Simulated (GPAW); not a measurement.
# HfCo3B2 (P6/mmm) in GPAW: reference runs

How does HfCo3B2 come out in PBEsol? The cell is run as given.

Program: GPAW 26.7.0. These are calculated values, not measurements. Logs are shortened: lines on timing, memory, paths and dates and some standing lists are left out, and cuts for length are marked. The log counts tension as positive stress, the text compression.

### 1 The crystal as given

The structure is hexagonal, space group P6/mmm (No. 191). Conventional cell: a = 4.840 Å, b = 4.840 Å, c = 3.036 Å, α = 90.00°, β = 90.00°, γ = 120.00°. Around Hf (site symmetry 6/mmm) lie 6 B at 2.79 Å and 12 Co at 2.86 Å and 2 Hf at 3.04 Å. Co (site symmetry mmm) is surrounded by 4 B at 2.06 Å. Around B (site symmetry -6m2) lie 6 Co at 2.06 Å.

### 2 Single point, PBEsol, collinear spin, ferromagnetic start

run.py

```python
from ase import Atoms
from ase.dft.bandgap import bandgap
from ase.io import write
from ase.units import Bohr, GPa
from gpaw import GPAW, PW, setup_paths
from gpaw.elf import elf_from_dft_calculation

setup_paths.insert(0, '.')

atoms = Atoms(['Hf', 'Co', 'Co', 'Co', 'B', 'B'],
              cell=[[4.84, 0.0, 0.0],
                    [-2.42, 4.1915629543, 0.0],
                    [0.0, 0.0, 3.036]],
              scaled_positions=[[0.0, 0.0, 0.0],
                                [0.0, 0.5, 0.5],
                                [0.5, 0.5, 0.5],
                                [0.5, 0.0, 0.5],
                                [0.6666666667, 0.3333333333, 0.0],
                                [0.3333333333, 0.6666666667, 0.0]],
              pbc=True)
atoms.set_initial_magnetic_moments([0.0, 2.0, 2.0, 2.0, 0.0, 0.0])

calc = GPAW(mode=PW(800),
            xc='PBEsol',
            kpts={'size': (6, 6, 9), 'gamma': True},
            occupations={'name': 'fermi-dirac', 'width': 0.05},
            nbands=45,
            convergence={'density': 1e-05, 'energy': 1e-05},
            maxiter=150,
            txt='gpaw.txt')
atoms.calc = calc
energy = atoms.get_potential_energy()
forces = atoms.get_forces()
stress = atoms.get_stress()
calc.write('gs.gpw')
write('result.traj', atoms)
print(f'Energy: {energy:.6f} eV')
print('Forces (eV/A):')
print(forces.round(4))
print('Stress (GPa):', (stress / GPa).round(3))
print('Moments:', calc.get_magnetic_moments().round(3))
print('Fermi level:', round(calc.get_fermi_level(), 4), 'eV')
print(f'Gap: {bandgap(calc)[0]:.4f} eV, direct: {bandgap(calc, direct=True)[0]:.4f} eV')

# fields on the real-space grid
write('density.cube', atoms, data=calc.get_pseudo_density() * Bohr**3)
write('potential.cube', atoms, data=calc.get_electrostatic_potential())
write('spin.cube', atoms, data=(calc.get_pseudo_density(spin=0) - calc.get_pseudo_density(spin=1)) * Bohr**3)
write('elf.cube', atoms, data=elf_from_dft_calculation(calc).data)
```

Potentials or basis: PAW data sets generated in the run's folder for this functional, pw.

Started as:

```
$ gpaw-setup -f PBEsol B Co Hf
$ OMP_NUM_THREADS=1 python run.py
```

gpaw.txt:

```text
__  _  _
 | _ |_)|_||  |
 |__||  | ||/\| - 26.7.0

Input parameters:
  mode=PW(ecut=800.0),
  convergence={'density': 1e-05, 'energy': 1e-05},
  kpts=MonkhorstPack(size=(6, 6, 9), gamma=True),
  maxiter=150,
  nbands=45,
  occupations=Occupations(name='fermi-dirac', width=0.05),
  xc=XC(name='PBEsol')

Diagonalizing LCAO Hamiltonian
Converting LCAO to pw mode

        Co    Co
                Co
            B    B
          Hf

Atoms  # Å, Bohr magnetons
|   | symbol |         x |        y |        z |    initial magnetic moments |
|---|--------|-----------|----------|----------|-----------------------------|
| 0 |     Hf |  0.000000 | 0.000000 | 0.000000 | ( 0.0000,  0.0000,  0.0000) |
| 1 |     Co | -1.210000 | 2.095781 | 1.518000 | ( 0.0000,  0.0000,  2.0000) |
| 2 |     Co |  1.210000 | 2.095781 | 1.518000 | ( 0.0000,  0.0000,  2.0000) |
| 3 |     Co |  2.420000 | 0.000000 | 1.518000 | ( 0.0000,  0.0000,  2.0000) |
| 4 |      B |  2.420000 | 1.397188 | 0.000000 | ( 0.0000,  0.0000,  0.0000) |
| 5 |      B | -0.000000 | 2.794375 | 0.000000 | ( 0.0000,  0.0000,  0.0000) |

Unit cell  # Å
| periodic |         x |        y |        z |  lengths |     angles |
|----------|-----------|----------|----------|----------|------------|
|      yes |  4.840000 | 0.000000 | 0.000000 | 4.840000 |  90.000000 |
|      yes | -2.420000 | 4.191563 | 0.000000 | 4.840000 |  90.000000 |
|      yes |  0.000000 | 0.000000 | 3.036000 | 3.036000 | 120.000000 |

Number of symmetries: 24
Symmetry operations  # r_c * U_cc + t_c -> r_c
|    | kind |            matrix            |
|----|------|------------------------------|
|  0 |  σ   |  1, 1, 0,  0,-1, 0,  0, 0, 1 |
|  1 |  C2  |  1, 1, 0,  0,-1, 0,  0, 0,-1 |
|  2 |  C6  |  1, 1, 0, -1, 0, 0,  0, 0, 1 |
|  3 |  S6  |  1, 1, 0, -1, 0, 0,  0, 0,-1 |
|  4 |  E   |  1, 0, 0,  0, 1, 0,  0, 0, 1 |
|  5 |  σ   |  1, 0, 0,  0, 1, 0,  0, 0,-1 |
|  6 |  σ   |  1, 0, 0, -1,-1, 0,  0, 0, 1 |
|  7 |  C2  |  1, 0, 0, -1,-1, 0,  0, 0,-1 |
|  8 |  σ   |  0, 1, 0,  1, 0, 0,  0, 0, 1 |
|  9 |  C2  |  0, 1, 0,  1, 0, 0,  0, 0,-1 |
| 10 |  C3  |  0, 1, 0, -1,-1, 0,  0, 0, 1 |
| 11 |  S3  |  0, 1, 0, -1,-1, 0,  0, 0,-1 |
| 12 |  C6  |  0,-1, 0,  1, 1, 0,  0, 0, 1 |
| 13 |  S6  |  0,-1, 0,  1, 1, 0,  0, 0,-1 |
| 14 |  σ   |  0,-1, 0, -1, 0, 0,  0, 0, 1 |
| 15 |  C2  |  0,-1, 0, -1, 0, 0,  0, 0,-1 |
| 16 |  σ   | -1, 0, 0,  1, 1, 0,  0, 0, 1 |
| 17 |  C2  | -1, 0, 0,  1, 1, 0,  0, 0,-1 |
| 18 |  C2  | -1, 0, 0,  0,-1, 0,  0, 0, 1 |
| 19 |  i   | -1, 0, 0,  0,-1, 0,  0, 0,-1 |
| 20 |  C3  | -1,-1, 0,  1, 0, 0,  0, 0, 1 |
| 21 |  S3  | -1,-1, 0,  1, 0, 0,  0, 0,-1 |
| 22 |  σ   | -1,-1, 0,  0, 1, 0,  0, 0, 1 |
| 23 |  C2  | -1,-1, 0,  0, 1, 0,  0, 0,-1 |

BZ-sampling:
  Number of BZ points: 324
  Number of IBZ points: 35

  Monkhorst-Pack size: [6, 6, 9]
  Monkhorst-Pack shift: [0.08333333333333333, 0.08333333333333333, 0.0]

K-points  # in reciprocal-cell coordinates
|     |                                coordinates |     weight |
|-----|--------------------------------------------|------------|
|   0 | (  0.00000000,   0.00000000,   0.00000000) | 0.00308642 |
|   1 | (  0.00000000,   0.00000000,   0.11111111) | 0.00617284 |
|   2 | (  0.00000000,   0.00000000,   0.22222222) | 0.00617284 |
|   3 | (  0.00000000,   0.00000000,   0.33333333) | 0.00617284 |
|   4 | (  0.00000000,   0.00000000,   0.44444444) | 0.00617284 |
|   5 | (  0.16666667,   0.00000000,   0.00000000) | 0.01851852 |
|   6 | (  0.16666667,   0.00000000,   0.11111111) | 0.03703704 |
|   7 | (  0.16666667,   0.00000000,   0.22222222) | 0.03703704 |
|   8 | (  0.16666667,   0.00000000,   0.33333333) | 0.03703704 |
|   9 | (  0.16666667,   0.00000000,   0.44444444) | 0.03703704 |
| ... |                                            |            |
|  34 | (  0.50000000,   0.50000000,   0.44444444) | 0.01851852 |

Plane wave coefficients: 3184
Cutoff: 800.0 eV

Spin-components: 2 (collinear spins)
Bands:           45
Projectors:      34
Spin-degeneracy: 1
Datatype:        complex128

Parallelization:
  kpt:    1
  domain: 1
  band:   1

Density:
  Valence electrons: 45.0
  Components: 2
  Grid points: [32 32 20]
  Charge: 0.0  # |e|

Potential:
  Grid points: [32 32 20]

species:
  Hf:
    name:    Hafnium
    Z:       72.0
    valence: 12
    core:    60
    charge:  0.0  # [|e|]
    compensation charges:
      type: gauss
      rc: 0.41  # [Å]
      lmax: 2
    cutoffs:
      filter: 2.36  # [Å]
      core: 4.02  # [Å]
    projectors
    | kind |    occ | energy [eV] | rcut [Å] |
    |------|--------|-------------|----------|
    |   5s |  2.000 |     -66.855 |    1.397 |
    |   6s |  2.000 |      -5.120 |    1.397 |
    |   5p |  6.000 |     -35.615 |    1.307 |
    |   6p |  0.000 |      -1.375 |    1.307 |
    |   5d |  2.000 |      -2.724 |    1.334 |
    |    d |        |      24.487 |    1.334 |

    Using partial waves for Hf as LCAO basis

  Co:
    name:    Cobalt
    Z:       27.0
    valence: 9
    core:    18
    charge:  0.0  # [|e|]
    compensation charges:
      type: gauss
      rc: 0.32  # [Å]
      lmax: 2
    cutoffs:
      filter: 1.87  # [Å]
      core: 2.55  # [Å]
    projectors
    | kind |    occ | energy [eV] | rcut [Å] |
    |------|--------|-------------|----------|
    |   4s |  2.000 |      -5.488 |    1.005 |
    |   4p |  0.000 |      -1.248 |    1.058 |
    |   3d |  7.000 |      -8.230 |    1.005 |
    |    s |        |      21.723 |    1.005 |
    |    p |        |      25.963 |    1.058 |
    |    d |        |      18.981 |    1.005 |

    Using partial waves for Co as LCAO basis

  B:
    name:    Boron
    Z:       5.0
    valence: 3
    core:    2
    charge:  0.0  # [|e|]
    compensation charges:
      type: gauss
      rc: 0.20  # [Å]
      lmax: 2
    cutoffs:
      filter: 1.14  # [Å]
      core: 1.42  # [Å]
    projectors
    | kind |    occ | energy [eV] | rcut [Å] |
    |------|--------|-------------|----------|
    |   2s |  2.000 |      -9.361 |    0.635 |
    |   2p |  1.000 |      -3.555 |    0.635 |
    |    s |        |      17.850 |    0.635 |
    |    p |        |      23.657 |    0.635 |
    |    d |        |       0.000 |    0.635 |

    Using partial waves for B as LCAO basis

Reference energy: -524700.671484  # eV

eigensolver:
  PPCG
  Converge bands: occupied
  niter=2

density mixing:
  MSR1-Mixer
  Pratt-step length: 0.05
  Maximum mixing coefficient: 0.75
  Old densities: 10
  SVD Regularization: 0.005
  Good broyden scale: 1.0
  Trust region scale: 1.0
  Backstep threshold: 4.0
  History deletion threshold: 6.0
  Fourier metric: weight=20.0, sigma=0.015

occupation numbers:
  Fermi-Dirac:
    width: 0.0500  # eV

poisson solver:
  ecut: 6400.0  # eV

xc functional:
  name: PBEsol with 2 nearest neighbor stencil

convergence criteria:
- Maximum integral of absolute [dens]ity change: 1e-05 electrons / valence electron
- Maximum [total energy] change in last 3 cyles: 1e-05 eV / valence electron
- Maximum integral of absolute [eigenst]ate change: 4e-08 eV^2 / valence electron
maximum number of iterations: 150

SCF iterations
|iter     | |      energy | eigst |  dens |  magmom |
|---------|-|-------------|-------|-------|---------|
|iter:   1| |  -53.472872 | +0.55 |       |  +6.0114|
|iter:   2| |  -53.124705 | -1.57 | -0.79 |  +5.8034|
|iter:   3| |  -56.073034 | -0.75 | -0.82 |  +3.7495|
|iter:   4| |  -52.917282 | -0.98 | -0.69 |  +3.0516|
|iter:   5| |  -52.937019 | -1.87 | -1.10 |  +2.4598|
|iter:   6| |  -53.025570 | -2.07 | -1.17 |  +0.8645|
|iter:   7| |  -53.012967 | -2.51 | -1.41 |  -0.3710|
|iter:   8| |  -53.029686 | -3.54 | -1.79 |  -0.0808|
|iter:   9| |  -53.033828 | -3.94 | -2.20 |  -0.0027|
|iter:  10| |  -53.034003 | -4.91 | -2.65 |  -0.0185|
|iter:  11| |  -53.034088c| -5.81 | -3.10 |  -0.0067|
|iter:  12| |  -53.034101c| -6.87 | -3.78 |  -0.0012|
|iter:  13| |  -53.034099c| -7.25 | -4.11 |  +0.0000|
|iter:  14| |  -53.034100c| -7.76c| -4.52 |  -0.0004|
|iter:  15| |  -53.034100c| -8.04c| -4.94 |  -0.0002|
|iter:  16| |  -53.034100c| -8.58c| -5.36c|  -0.0001|

Converged in 16 steps
Energy contributions relative to reference atoms: (reference = -524700.671484)

Energy contributions:
  Kinetic:          33.459726
  Coulomb:         -29.046203
  Zero:             -0.527844
  External:          0.000000
  Xc:              -56.907427
  Entropy:          -0.024702
  Spinorbit:         0.000000
  ----------------------------
  Free energy:     -53.046451
  Extrapolated:    -53.034100

dipole moment: (-15.369791, -26.621258, -20.397422)  # |e|*Ang

Total magnetic moment: (0.000000, 0.000000, -0.000056)

Local magnetic moments
|        x |        y |         z |
|----------|----------|-----------|
| 0.000000 | 0.000000 | -0.000014 |  # Hf   0
| 0.000000 | 0.000000 | -0.000000 |  # Co   1
| 0.000000 | 0.000000 | -0.000000 |  # Co   2
| 0.000000 | 0.000000 | -0.000000 |  # Co   3
| 0.000000 | 0.000000 | -0.000002 |  # B    4
| 0.000000 | 0.000000 | -0.000002 |  # B    5

Fermi level: 11.509
Eigenvalues  # (at kpt = [0.000, 0.000, 0.000])
| band index |      eig [eV] | occ [0-1] |      eig [eV] | occ [0-1] |
|------------|---------------|-----------|---------------|-----------|
|          0 |       -50.409 |     1.000 |       -50.409 |     1.000 |
|        ... |               |           |               |           |
|         14 |         9.245 |     1.000 |         9.245 |     1.000 |
|         15 |        10.288 |     1.000 |        10.288 |     1.000 |
|         16 |        10.288 |     1.000 |        10.288 |     1.000 |
|         17 |        10.540 |     1.000 |        10.540 |     1.000 |
|         18 |        10.540 |     1.000 |        10.540 |     1.000 |
|         19 |        10.752 |     1.000 |        10.752 |     1.000 |
[... 8 lines left out ...]
|         28 |        16.186 |     0.000 |        16.186 |     0.000 |
|         29 |        17.897 |     0.000 |        17.897 |     0.000 |
|        ... |               |           |               |           |
|         44 |        27.641 |     0.000 |        27.641 |     0.000 |

No gap
No difference between direct/indirect transitions

Forces  # eV/Ang
|        x |        y |       z |
|----------|----------|---------|
|  0.00000 |  0.00000 | 0.00000 |  # Hf   0
|  0.00000 |  0.00000 | 0.00000 |  # Co   1
|  0.00000 |  0.00000 | 0.00000 |  # Co   2
|  0.00000 |  0.00000 | 0.00000 |  # Co   3
|  0.00000 | -0.00000 | 0.00000 |  # B    4
| -0.00000 |  0.00000 | 0.00000 |  # B    5

Stress tensor  # eV/Ang^3
|         x |         y |        z |
|-----------|-----------|----------|
|  0.051137 | -0.000000 | 0.000000 |
| -0.000000 |  0.051137 | 0.000000 |
|  0.000000 |  0.000000 | 0.031583 |

# Writing to gs.gpw (mode='')
```

Wall time 4.1 min (1 thread of Arm Neoverse V1, shared host); peak memory 0.38 GiB.

What came out:

- Free energy: -53.0465 eV
- Pressure: -7.1 GPa
- Band gap on the k mesh: none (metal or under the smearing width)
- Net moment: 0.00 μB per cell

Levels at points of the mesh, in eV from the Fermi level:
Spin up:
| k point | band 18 | band 19 | band 20 | band 21 | band 22 | band 23 | band 24 | band 25 | band 26 | band 27 |
| --- | --- | --- | --- | --- | --- | --- | --- | --- | --- | --- |
| (0.00, 0.00, 0.00) | -0.97 | -0.97 | -0.76 | -0.76 | -0.56 | 0.46 | 0.54 | 0.71 | 1.48 | 1.48 |
| (0.50, 0.50, 0.00) | -1.61 | -1.60 | -1.34 | -0.76 | -0.65 | 0.00 | 0.90 | 1.26 | 2.36 | 3.22 |
Spin down:
```tsv
k point	band 18	band 19	band 20	band 21	band 22	band 23	band 24	band 25	band 26	band 27
(0.00, 0.00, 0.00)	-0.97	-0.97	-0.76	-0.76	-0.56	0.46	0.54	0.71	1.48	1.48
(0.50, 0.50, 0.00)	-1.61	-1.60	-1.34	-0.76	-0.65	0.00	0.90	1.26	2.36	3.22
```

Caveat: the starting moments collapsed, and a magnetic state may lie lower. The run has no spin-orbit coupling, so splittings on Hf are missing.
